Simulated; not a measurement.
# ZrN₂ (quintet): PBE, r2SCAN, PBE0, B3LYP, BHLYP, wB97M-V over vertical spin and charge gaps, def2-SVP, part 2 of 3


## 13. PBE0, charge 0, triplet

File in.yaml:

```yaml
crystal:
  periodic: [false, false, false]
  atoms:
    - {symbol: Zr, position_ang: [0.000000, 0.000000, 1.756200]}
    - {symbol: N, position_ang: [0.000000, 0.000000, -0.313300]}
    - {symbol: N, position_ang: [0.000000, 0.000000, -1.442900]}
basis:
  gaussian: {orbitals: def2-SVP}
magnetization: {spin_polarized: true, initial_magnetization: 2}
hamiltonian: {xc: {name: PBE0}}
output: {orbitals: {seedname: orbitals}}
```

Run with:

```
$ dft run in.yaml --threads 1 --pin off --events-out ev --progress --plain --max-ram 2816MiB --backend cpu
```

The program printed, cut to the lines that bear on the results:

```text
Functional definition: PBE0
  name "PBE0"
  cite "Adamo & Barone, J. Chem. Phys. 110, 6158 (1999) doi:10.1063/1.478522"
  cite "Perdew, Burke & Ernzerhof, Phys. Rev. Lett. 77, 3865 (1996) doi:10.1103/PhysRevLett.77.3865"
  parent pbe
[...]
614 factors; integrals over basis functions are off by at most 1.4e-3 eV
[...]
mean field -4250.93582680 eV, -156.2190102470 hartree, gradient 5.0e-6 eV, S^2 2.634513; 18 other end points of the search recorded, 0 dependent functions left out
reference -4250.93585469 eV, -156.2190112720 hartree; 14, 12 occupied and 45, 47 virtual orbitals, 614 factors
Total energy: -4250.93585469 eV, -156.2190112720 hartree
```

Run time: 23 s. Hardware: 1 thread of AMD EPYC 7R13, shared host.

From the report: ⟨S²⟩ of the determinant 2.635 (pure triplet: 2.00). The determinant is far from a pure spin state, so its energy mixes those of several spin states (harmless only where they are near-degenerate, as at dissociation).

From charge 0, quintet: +25.8 kJ/mol.

Orbitals, density, ELF and potential are computed afterwards from the orbital file.

Frontier orbitals at PBE0/def2-SVP (alpha spin), with the share of their density that lies nearest to each atom:

```
orbital  energy (eV)                           lies on
 HOMO-1        -5.07  Zr1 60 %; N2, N3 about 20 % each
   HOMO        -5.02                  Zr1 93 %; N2 7 %
   LUMO        -2.13                          Zr1 96 %
```

ELF in a plane through or near 3 of the atoms.

Ten even steps from ' ' (0.00) to '@' (0.95):
```
                              ..--==****##**++==::      
                              ..--++**########**==..    
                              ..--==****########++::..  
              ......        ....::--====++******++--..  
            ::----....  ........::::----==++++++++--..  
          ::==++**==::::------::::::::::----------::..  
        ..==**%%%%**====++**++::::--==++==--::......    
        --**%%@@@@########%%%%==::++%%%%%%**::          
      ..==##@@@@@@++##%%**++@@++::##%%##%%%%--          
      ..==##@@@@##..++%%..==@@**::##++  **%%==          
      ..==##@@@@##::++%%..**@@**::##==  **%%==          
      ..==##@@@@@@==##%%++++@@++::##%%**%%%%--          
        --**%%@@@@########%%%%==::++%%%%%%**::          
        ..==**%%%%**====++**++::::--==++==--::......    
          ::==++**==::::------::::::::::----------::..  
            ::----....  ........::::----==++++++++--..  
            ........        ....::--====++******++--..  
                              ..--==****########**::..  
                              ..--++**########**==..    
                              ..--++**####**++==::      
```
The map spans 8.7 Å across and 5.2 Å up, centred on the molecule. Atoms in the plane (x, y in Å): Zr1 (1.8, 0.0), N2 (-0.3, 0.0), N3 (-1.4, 0.0).

log10 of the density (e/Å³) in the same plane.

Values, 10 rows by 14 columns:
```
-4.0 -4.0 -4.0 -4.0 -4.0 -3.6 -3.1 -2.6 -2.3 -2.1 -2.0 -2.2 -2.5 -3.0
-4.0 -4.0 -3.9 -3.1 -2.6 -2.5 -2.3 -2.0 -1.7 -1.5 -1.5 -1.7 -2.0 -2.6
-4.0 -4.0 -3.1 -2.2 -1.7 -1.6 -1.6 -1.5 -1.3 -1.1 -1.1 -1.4 -1.8 -2.4
-4.0 -3.9 -2.2 -1.3 -0.7 -0.6 -0.5 -0.7 -0.7 -0.3 -0.3 -0.9 -1.6 -2.3
-4.0 -3.4 -1.8 -0.6  0.3  0.4  0.4  0.1 -0.2  0.6  0.6 -0.4 -1.6 -2.3
-4.0 -3.3 -1.7 -0.5  0.5  0.7  0.9  0.3  0.0  0.4  0.6 -0.3 -1.7 -2.3
-4.0 -3.6 -2.0 -0.9 -0.1  0.0  0.0 -0.2 -0.4  0.3  0.3 -0.6 -1.6 -2.3
-4.0 -4.0 -2.6 -1.7 -1.2 -1.1 -1.1 -1.1 -1.0 -0.8 -0.8 -1.2 -1.7 -2.3
-4.0 -4.0 -3.3 -2.5 -2.0 -1.9 -1.8 -1.6 -1.4 -1.3 -1.2 -1.5 -1.9 -2.5
-4.0 -4.0 -4.0 -3.8 -3.3 -3.1 -2.7 -2.3 -2.0 -1.8 -1.8 -1.9 -2.3 -2.8
```
The map spans 8.7 Å across and 5.2 Å up, centred on the molecule. Atoms in the plane (x, y in Å): Zr1 (1.8, 0.0), N2 (-0.3, 0.0), N3 (-1.4, 0.0).

On the surface of density 0.002 e/bohr³ the electrostatic potential runs from -0.98 V near N3 to 3.78 V near Zr1.

The spin density lies nearest to Zr1 67 %; N3 19 %; N2 14 %.

## 14. PBE0, charge 0, septet

Changes to in.yaml since step 13:

```diff
@@ -8,4 +8,4 @@
   gaussian: {orbitals: def2-SVP}
-magnetization: {spin_polarized: true, initial_magnetization: 2}
+magnetization: {spin_polarized: true, initial_magnetization: 6}
 hamiltonian: {xc: {name: PBE0}}
-output: {orbitals: {seedname: orbitals}}
+output: {forces: true, orbitals: {seedname: orbitals}}
```

Launched as before.

The program printed:

```text
Functional definition: PBE0
  name "PBE0"
  cite "Adamo & Barone, J. Chem. Phys. 110, 6158 (1999) doi:10.1063/1.478522"
  cite "Perdew, Burke & Ernzerhof, Phys. Rev. Lett. 77, 3865 (1996) doi:10.1103/PhysRevLett.77.3865"
  parent pbe
  parameter a = 0.25
  parameter kappa = 0.804
  parameter beta = 0.06672455060314922
  exchange = (1 - a)*pbe_x(kappa = kappa, mu = beta*pi^2/3) + a*exact_x
  correlation = pbe_c(beta = beta)
614 factors; integrals over basis functions are off by at most 1.4e-3 eV
mean field evaluation 1: about -4241.1185 eV, gradient 2.5e1 eV
mean field evaluation 2: about -4232.9930 eV, gradient 5.0e1 eV
mean field evaluation 4: about -4244.0184 eV, gradient 1.9e0 eV
mean field evaluation 8: about -4244.1631 eV, gradient 5.1e-1 eV
mean field evaluation 16: about -4244.1654 eV, gradient 3.2e-4 eV
mean field evaluation 32: about -4244.1654 eV, gradient 5.6e-6 eV
mean field -4244.16541399 eV, -155.9702021653 hartree, gradient 5.5e-6 eV, S^2 12.012448; 3 other end points of the search recorded, 0 dependent functions left out
the calculation of the forces begins
reference -4244.16544484 eV, -155.9702032991 hartree; 16, 10 occupied and 43, 49 virtual orbitals, 614 factors
Total energy: -4244.16544484 eV, -155.9702032991 hartree
Atom 0 at     0.000000     0.000000     1.756200 Å, force     0.000000     0.000000    -0.576538 eV/Å
Atom 1 at     0.000000     0.000000    -0.313300 Å, force     0.000000    -0.000000    11.403935 eV/Å
Atom 2 at     0.000000     0.000000    -1.442900 Å, force    -0.000000     0.000000   -10.827397 eV/Å
Dipole moment:    -0.000000     0.000000     0.094041 e Å
```

Run time: 5.5 s. Hardware: 1 thread of AMD EPYC 7R13, shared host.

From the report: ⟨S²⟩ of the determinant 12.012 (pure septet: 12.00).

From charge 0, quintet: +679.1 kJ/mol.

## 15. PBE0, charge 1, quartet

Changes to in.yaml since step 14:

```diff
@@ -8,4 +8,5 @@
   gaussian: {orbitals: def2-SVP}
-magnetization: {spin_polarized: true, initial_magnetization: 6}
+total_charge: 1
+magnetization: {spin_polarized: true, initial_magnetization: 3}
 hamiltonian: {xc: {name: PBE0}}
-output: {forces: true, orbitals: {seedname: orbitals}}
+output: {orbitals: {seedname: orbitals}}
```

Launched as before.

The program printed, cut to the lines that bear on the results:

```text
Functional definition: PBE0
  name "PBE0"
  cite "Adamo & Barone, J. Chem. Phys. 110, 6158 (1999) doi:10.1063/1.478522"
  cite "Perdew, Burke & Ernzerhof, Phys. Rev. Lett. 77, 3865 (1996) doi:10.1103/PhysRevLett.77.3865"
  parent pbe
[...]
614 factors; integrals over basis functions are off by at most 1.4e-3 eV
[...]
mean field -4244.70723196 eV, -155.9901136086 hartree, gradient 7.1e-6 eV, S^2 3.768885; 3 other end points of the search recorded, 0 dependent functions left out
reference -4244.70726572 eV, -155.9901148493 hartree; 14, 11 occupied and 45, 48 virtual orbitals, 614 factors
Total energy: -4244.70726572 eV, -155.9901148493 hartree
```

It took 23 s on 1 thread of AMD EPYC 7R13, shared host.

From the report: ⟨S²⟩ of the determinant 3.769 (pure quartet: 3.75).

From charge 0, quintet: +626.8 kJ/mol.

## 16. PBE0, charge 1, sextet

Changes to in.yaml since step 15:

```diff
@@ -9,4 +9,4 @@
 total_charge: 1
-magnetization: {spin_polarized: true, initial_magnetization: 3}
+magnetization: {spin_polarized: true, initial_magnetization: 5}
 hamiltonian: {xc: {name: PBE0}}
-output: {orbitals: {seedname: orbitals}}
+output: {forces: true, orbitals: {seedname: orbitals}}
```

Launched as before.

The program printed:

```text
Functional definition: PBE0
  name "PBE0"
  cite "Adamo & Barone, J. Chem. Phys. 110, 6158 (1999) doi:10.1063/1.478522"
  cite "Perdew, Burke & Ernzerhof, Phys. Rev. Lett. 77, 3865 (1996) doi:10.1103/PhysRevLett.77.3865"
  parent pbe
  parameter a = 0.25
  parameter kappa = 0.804
  parameter beta = 0.06672455060314922
  exchange = (1 - a)*pbe_x(kappa = kappa, mu = beta*pi^2/3) + a*exact_x
  correlation = pbe_c(beta = beta)
614 factors; integrals over basis functions are off by at most 1.4e-3 eV
mean field evaluation 1: about -4222.0416 eV, gradient 5.2e1 eV
mean field evaluation 2: about -3986.8135 eV, gradient 1.7e2 eV
mean field evaluation 4: about -4222.4311 eV, gradient 5.0e1 eV
mean field evaluation 8: about -4238.5100 eV, gradient 1.1e0 eV
mean field evaluation 16: about -4238.6452 eV, gradient 3.4e-2 eV
mean field evaluation 32: about -4238.6455 eV, gradient 3.9e-5 eV
mean field evaluation 64: about -4238.5918 eV, gradient 3.2e0 eV
mean field -4238.64554513 eV, -155.7673507263 hartree, gradient 7.7e-6 eV, S^2 8.773217; 5 other end points of the search recorded, 0 dependent functions left out
the calculation of the forces begins
reference -4238.64558221 eV, -155.7673520889 hartree; 15, 10 occupied and 44, 49 virtual orbitals, 614 factors
Total energy: -4238.64558221 eV, -155.7673520889 hartree
Atom 0 at     0.000000     0.000000     1.756200 Å, force     0.000000     0.000000    -1.373641 eV/Å
Atom 1 at     0.000000     0.000000    -0.313300 Å, force    -0.000000    -0.000000     9.073720 eV/Å
Atom 2 at     0.000000     0.000000    -1.442900 Å, force     0.000000     0.000000    -7.700079 eV/Å
Dipole moment:    -0.000000     0.000000     0.256267 e Å
```

Wall time 7.5 s (1 thread of AMD EPYC 7R13, shared host).

From the report: ⟨S²⟩ of the determinant 8.773 (pure sextet: 8.75).

From charge 0, quintet: +1211.6 kJ/mol.

## 17. B3LYP, charge 0, quintet

File in.yaml:

```yaml
crystal:
  periodic: [false, false, false]
  atoms:
    - {symbol: Zr, position_ang: [0.000000, 0.000000, 1.756200]}
    - {symbol: N, position_ang: [0.000000, 0.000000, -0.313300]}
    - {symbol: N, position_ang: [0.000000, 0.000000, -1.442900]}
basis:
  gaussian: {orbitals: def2-SVP}
magnetization: {spin_polarized: true, initial_magnetization: 4}
hamiltonian: {xc: {name: B3LYP}}
```

The command is unchanged.

The program printed, cut to the lines that bear on the results:

```text
Functional definition: B3LYP
  name "B3LYP"
  cite "Stephens, Devlin, Chabalowski & Frisch, J. Phys. Chem. 98, 11623 (1994) doi:10.1021/j100096a001"
  cite "Becke, Phys. Rev. A 38, 3098 (1988) doi:10.1103/PhysRevA.38.3098"
  cite "Lee, Yang & Parr, Phys. Rev. B 37, 785 (1988) doi:10.1103/PhysRevB.37.785"
  cite "Vosko, Wilk & Nusair, Can. J. Phys. 58, 1200 (1980) doi:10.1139/p80-159"
[...]
614 factors; integrals over basis functions are off by at most 1.4e-3 eV
[...]
mean field -4255.17829906 eV, -156.3749182270 hartree, gradient 2.2e-5 eV, S^2 6.013530; 4 other end points of the search recorded, 0 dependent functions left out
reference -4255.17849795 eV, -156.3749255362 hartree; 15, 11 occupied and 44, 48 virtual orbitals, 614 factors
Total energy: -4255.17849795 eV, -156.3749255362 hartree
```

Run time: 2.9 s. Hardware: 1 thread of AMD EPYC 7R13, shared host.

From the report: ⟨S²⟩ of the determinant 6.014 (pure quintet: 6.00).

## 18. B3LYP, charge 0, triplet

Changes to in.yaml since step 17:

```diff
@@ -8,3 +8,3 @@
   gaussian: {orbitals: def2-SVP}
-magnetization: {spin_polarized: true, initial_magnetization: 4}
+magnetization: {spin_polarized: true, initial_magnetization: 2}
 hamiltonian: {xc: {name: B3LYP}}
```

Launched as before.

The program printed, cut to the lines that bear on the results:

```text
Functional definition: B3LYP
  name "B3LYP"
  cite "Stephens, Devlin, Chabalowski & Frisch, J. Phys. Chem. 98, 11623 (1994) doi:10.1021/j100096a001"
  cite "Becke, Phys. Rev. A 38, 3098 (1988) doi:10.1103/PhysRevA.38.3098"
  cite "Lee, Yang & Parr, Phys. Rev. B 37, 785 (1988) doi:10.1103/PhysRevB.37.785"
  cite "Vosko, Wilk & Nusair, Can. J. Phys. 58, 1200 (1980) doi:10.1139/p80-159"
[...]
614 factors; integrals over basis functions are off by at most 1.4e-3 eV
[...]
mean field -4255.12500276 eV, -156.3729596243 hartree, gradient 8.1e-6 eV, S^2 2.506319; 26 other end points of the search recorded, 0 dependent functions left out
reference -4255.12519813 eV, -156.3729668038 hartree; 14, 12 occupied and 45, 47 virtual orbitals, 614 factors
Total energy: -4255.12519813 eV, -156.3729668038 hartree
```

It took 37 s on 1 thread of AMD EPYC 7R13, shared host.

From the report: ⟨S²⟩ of the determinant 2.506 (pure triplet: 2.00). The determinant is far from a pure spin state, so its energy mixes those of several spin states (harmless only where they are near-degenerate, as at dissociation).

From charge 0, quintet: +5.1 kJ/mol.

## 19. B3LYP, charge 0, septet

Changes to in.yaml since step 18:

```diff
@@ -8,3 +8,3 @@
   gaussian: {orbitals: def2-SVP}
-magnetization: {spin_polarized: true, initial_magnetization: 2}
+magnetization: {spin_polarized: true, initial_magnetization: 6}
 hamiltonian: {xc: {name: B3LYP}}
```

Launched as before.

The program printed, cut to the lines that bear on the results:

```text
Functional definition: B3LYP
  name "B3LYP"
  cite "Stephens, Devlin, Chabalowski & Frisch, J. Phys. Chem. 98, 11623 (1994) doi:10.1021/j100096a001"
  cite "Becke, Phys. Rev. A 38, 3098 (1988) doi:10.1103/PhysRevA.38.3098"
  cite "Lee, Yang & Parr, Phys. Rev. B 37, 785 (1988) doi:10.1103/PhysRevB.37.785"
  cite "Vosko, Wilk & Nusair, Can. J. Phys. 58, 1200 (1980) doi:10.1139/p80-159"
[...]
614 factors; integrals over basis functions are off by at most 1.4e-3 eV
[...]
mean field -4247.98867869 eV, -156.1107045516 hartree, gradient 4.2e-6 eV, S^2 12.009222; 3 other end points of the search recorded, 0 dependent functions left out
reference -4247.98886903 eV, -156.1107115467 hartree; 16, 10 occupied and 43, 49 virtual orbitals, 614 factors
Total energy: -4247.98886903 eV, -156.1107115467 hartree
```

Run time: 8 s. Hardware: 1 thread of AMD EPYC 7R13, shared host.

From the report: ⟨S²⟩ of the determinant 12.009 (pure septet: 12.00).

From charge 0, quintet: +693.7 kJ/mol.

## 20. B3LYP, charge 1, quartet

Changes to in.yaml since step 19:

```diff
@@ -8,3 +8,4 @@
   gaussian: {orbitals: def2-SVP}
-magnetization: {spin_polarized: true, initial_magnetization: 6}
+total_charge: 1
+magnetization: {spin_polarized: true, initial_magnetization: 3}
 hamiltonian: {xc: {name: B3LYP}}
```

Launched as before.

The program printed, cut to the lines that bear on the results:

```text
Functional definition: B3LYP
  name "B3LYP"
  cite "Stephens, Devlin, Chabalowski & Frisch, J. Phys. Chem. 98, 11623 (1994) doi:10.1021/j100096a001"
  cite "Becke, Phys. Rev. A 38, 3098 (1988) doi:10.1103/PhysRevA.38.3098"
  cite "Lee, Yang & Parr, Phys. Rev. B 37, 785 (1988) doi:10.1103/PhysRevB.37.785"
  cite "Vosko, Wilk & Nusair, Can. J. Phys. 58, 1200 (1980) doi:10.1139/p80-159"
[...]
614 factors; integrals over basis functions are off by at most 1.4e-3 eV
[...]
mean field -4248.65599353 eV, -156.1352279198 hartree, gradient 9.1e-6 eV, S^2 3.760386; 13 other end points of the search recorded, 0 dependent functions left out
reference -4248.65620554 eV, -156.1352357111 hartree; 14, 11 occupied and 45, 48 virtual orbitals, 614 factors
Total energy: -4248.65620554 eV, -156.1352357111 hartree
```

It took 27 s on 1 thread of AMD EPYC 7R13, shared host.

From the report: ⟨S²⟩ of the determinant 3.760 (pure quartet: 3.75).

From charge 0, quintet: +629.3 kJ/mol.

## 21. B3LYP, charge 1, sextet

Changes to in.yaml since step 20:

```diff
@@ -9,3 +9,3 @@
 total_charge: 1
-magnetization: {spin_polarized: true, initial_magnetization: 3}
+magnetization: {spin_polarized: true, initial_magnetization: 5}
 hamiltonian: {xc: {name: B3LYP}}
```

Launched as before.

The program printed, cut to the lines that bear on the results:

```text
Functional definition: B3LYP
  name "B3LYP"
  cite "Stephens, Devlin, Chabalowski & Frisch, J. Phys. Chem. 98, 11623 (1994) doi:10.1021/j100096a001"
  cite "Becke, Phys. Rev. A 38, 3098 (1988) doi:10.1103/PhysRevA.38.3098"
  cite "Lee, Yang & Parr, Phys. Rev. B 37, 785 (1988) doi:10.1103/PhysRevB.37.785"
  cite "Vosko, Wilk & Nusair, Can. J. Phys. 58, 1200 (1980) doi:10.1139/p80-159"
[...]
614 factors; integrals over basis functions are off by at most 1.4e-3 eV
[...]
mean field -4242.52341524 eV, -155.9098598244 hartree, gradient 6.1e-6 eV, S^2 8.766369; 6 other end points of the search recorded, 0 dependent functions left out
reference -4242.52361763 eV, -155.9098672620 hartree; 15, 10 occupied and 44, 49 virtual orbitals, 614 factors
Total energy: -4242.52361763 eV, -155.9098672620 hartree
```

Wall time 6.5 s (1 thread of AMD EPYC 7R13, shared host).

From the report: ⟨S²⟩ of the determinant 8.766 (pure sextet: 8.75).

From charge 0, quintet: +1221.0 kJ/mol.

## 22. BHLYP, charge 0, quintet

Changes to in.yaml since step 21:

```diff
@@ -8,4 +8,3 @@
   gaussian: {orbitals: def2-SVP}
-total_charge: 1
-magnetization: {spin_polarized: true, initial_magnetization: 5}
-hamiltonian: {xc: {name: B3LYP}}
+magnetization: {spin_polarized: true, initial_magnetization: 4}
+hamiltonian: {xc: {name: BHLYP}}
```

Same command.

The program printed, cut to the lines that bear on the results:

```text
Functional definition: BHLYP
  name "BHLYP"
  cite "Becke, J. Chem. Phys. 98, 1372 (1993) doi:10.1063/1.464304"
  cite "Becke, Phys. Rev. A 38, 3098 (1988) doi:10.1103/PhysRevA.38.3098"
  cite "Lee, Yang & Parr, Phys. Rev. B 37, 785 (1988) doi:10.1103/PhysRevB.37.785"
[...]
614 factors; integrals over basis functions are off by at most 1.4e-3 eV
[...]
mean field -4250.42679478 eV, -156.2003036653 hartree, gradient 2.9e-5 eV, S^2 6.040366; 3 other end points of the search recorded, 0 dependent functions left out
reference -4250.42692702 eV, -156.2003085250 hartree; 15, 11 occupied and 44, 48 virtual orbitals, 614 factors
Total energy: -4250.42692702 eV, -156.2003085250 hartree
```

Wall time 5.5 s (1 thread of AMD EPYC 7R13, shared host).

From the report: ⟨S²⟩ of the determinant 6.040 (pure quintet: 6.00).

## 23. BHLYP, charge 0, septet

Changes to in.yaml since step 22:

```diff
@@ -8,3 +8,3 @@
   gaussian: {orbitals: def2-SVP}
-magnetization: {spin_polarized: true, initial_magnetization: 4}
+magnetization: {spin_polarized: true, initial_magnetization: 6}
 hamiltonian: {xc: {name: BHLYP}}
```

The command is unchanged.

The program printed, cut to the lines that bear on the results:

```text
Functional definition: BHLYP
  name "BHLYP"
  cite "Becke, J. Chem. Phys. 98, 1372 (1993) doi:10.1063/1.464304"
  cite "Becke, Phys. Rev. A 38, 3098 (1988) doi:10.1103/PhysRevA.38.3098"
  cite "Lee, Yang & Parr, Phys. Rev. B 37, 785 (1988) doi:10.1103/PhysRevB.37.785"
[...]
614 factors; integrals over basis functions are off by at most 1.4e-3 eV
[...]
mean field -4243.43295277 eV, -155.9432847120 hartree, gradient 5.6e-6 eV, S^2 12.012906; 9 other end points of the search recorded, 0 dependent functions left out
reference -4243.43308741 eV, -155.9432896601 hartree; 16, 10 occupied and 43, 49 virtual orbitals, 614 factors
Total energy: -4243.43308741 eV, -155.9432896601 hartree
```

Run time: 23 s. Hardware: 1 thread of AMD EPYC 7R13, shared host.

From the report: ⟨S²⟩ of the determinant 12.013 (pure septet: 12.00).

From charge 0, quintet: +674.8 kJ/mol.

## 24. wB97M-V, charge 0, quintet

Changes to in.yaml since step 23:

```diff
@@ -8,3 +8,4 @@
   gaussian: {orbitals: def2-SVP}
-magnetization: {spin_polarized: true, initial_magnetization: 6}
-hamiltonian: {xc: {name: BHLYP}}
+magnetization: {spin_polarized: true, initial_magnetization: 4}
+hamiltonian: {xc: {name: wB97M-V}}
+output: {forces: true, orbitals: {seedname: orbitals}}
```

The command is unchanged.

The program printed:

```text
Functional definition: wB97M-V
  name "wB97M-V"
  cite "Mardirossian & Head-Gordon, J. Chem. Phys. 144, 214110 (2016) doi:10.1063/1.4952647"
  cite "Becke, J. Chem. Phys. 107, 8554 (1997) doi:10.1063/1.475007"
  cite "Vydrov & Van Voorhis, J. Chem. Phys. 133, 244103 (2010) doi:10.1063/1.3521275"
  # Of w^i u^j: cxij and so on, Table III.
  parameter omega = 0.3/bohr
  parameter cx = 0.15
  parameter cx01 = 1.007
  parameter cx10 = 0.259
  parameter css00 = 0.443
  parameter css04 = -1.437
  parameter css10 = -4.535
  parameter css20 = -3.390
  parameter css43 = 4.278
  parameter cos00 = 1.000
  parameter cos10 = 1.358
  parameter cos20 = 2.924
  parameter cos21 = -8.812
  parameter cos60 = -1.390
  parameter cos61 = 9.142
  parameter b = 6.0
  parameter c = 0.01
  gx(w, u) = 1 - cx + cx01*u + cx10*w
  gss(w, u) = css00 + css04*u^4 + css10*w + css20*w^2 + css43*w^4*u^3
  gos(w, u) = cos00 + cos10*w + (cos20 + cos21*u)*w^2 + (cos60 + cos61*u)*w^6
  exchange = spin_sum(e_x_unif_sr(omega)*gx(b97_w, b97_u_x)) + cx*exact_x_sr(omega) + exact_x_lr(omega)
  correlation = spin_sum(e_c_pw_mod_same_spin*gss(b97_w, b97_u_same))
      + integral(e_c_pw_mod_opposite_spin*gos(b97_w_opposite, b97_u_opposite)) + vv10(b, c)
614 factors; integrals over basis functions are off by at most 1.4e-3 eV
148 factors; integrals over basis functions are off by at most 6.9e-5 eV
mean field evaluation 1: about -4241.5620 eV, gradient 3.5e1 eV
mean field evaluation 2: about -4199.2540 eV, gradient 1.0e2 eV
mean field evaluation 4: about -4250.7350 eV, gradient 9.3e0 eV
mean field evaluation 8: about -4251.3336 eV, gradient 7.4e-1 eV
mean field evaluation 16: about -4251.3417 eV, gradient 3.3e-3 eV
mean field evaluation 32: about -4251.3417 eV, gradient 2.7e-5 eV
mean field -4251.34167093 eV, -156.2339247436 hartree, gradient 2.7e-6 eV, S^2 6.021056; 3 other end points of the search recorded, 0 dependent functions left out
the calculation of the forces begins
reference -4251.34171308 eV, -156.2339262928 hartree; 15, 11 occupied and 44, 48 virtual orbitals, 614 factors
Total energy: -4251.34171308 eV, -156.2339262928 hartree
Atom 0 at     0.000000     0.000000     1.756200 Å, force    -0.000000    -0.000000     0.427870 eV/Å
Atom 1 at     0.000000     0.000000    -0.313300 Å, force     0.000000     0.000000    -0.026565 eV/Å
Atom 2 at     0.000000     0.000000    -1.442900 Å, force    -0.000000    -0.000000    -0.401305 eV/Å
Dipole moment:    -0.000000     0.000000     0.522672 e Å
```

Wall time 24 s (1 thread of AMD EPYC 7R13, shared host); peak memory 0.35 GiB.

From the report: ⟨S²⟩ of the determinant 6.021 (pure quintet: 6.00).

[end of part 2 of 3]
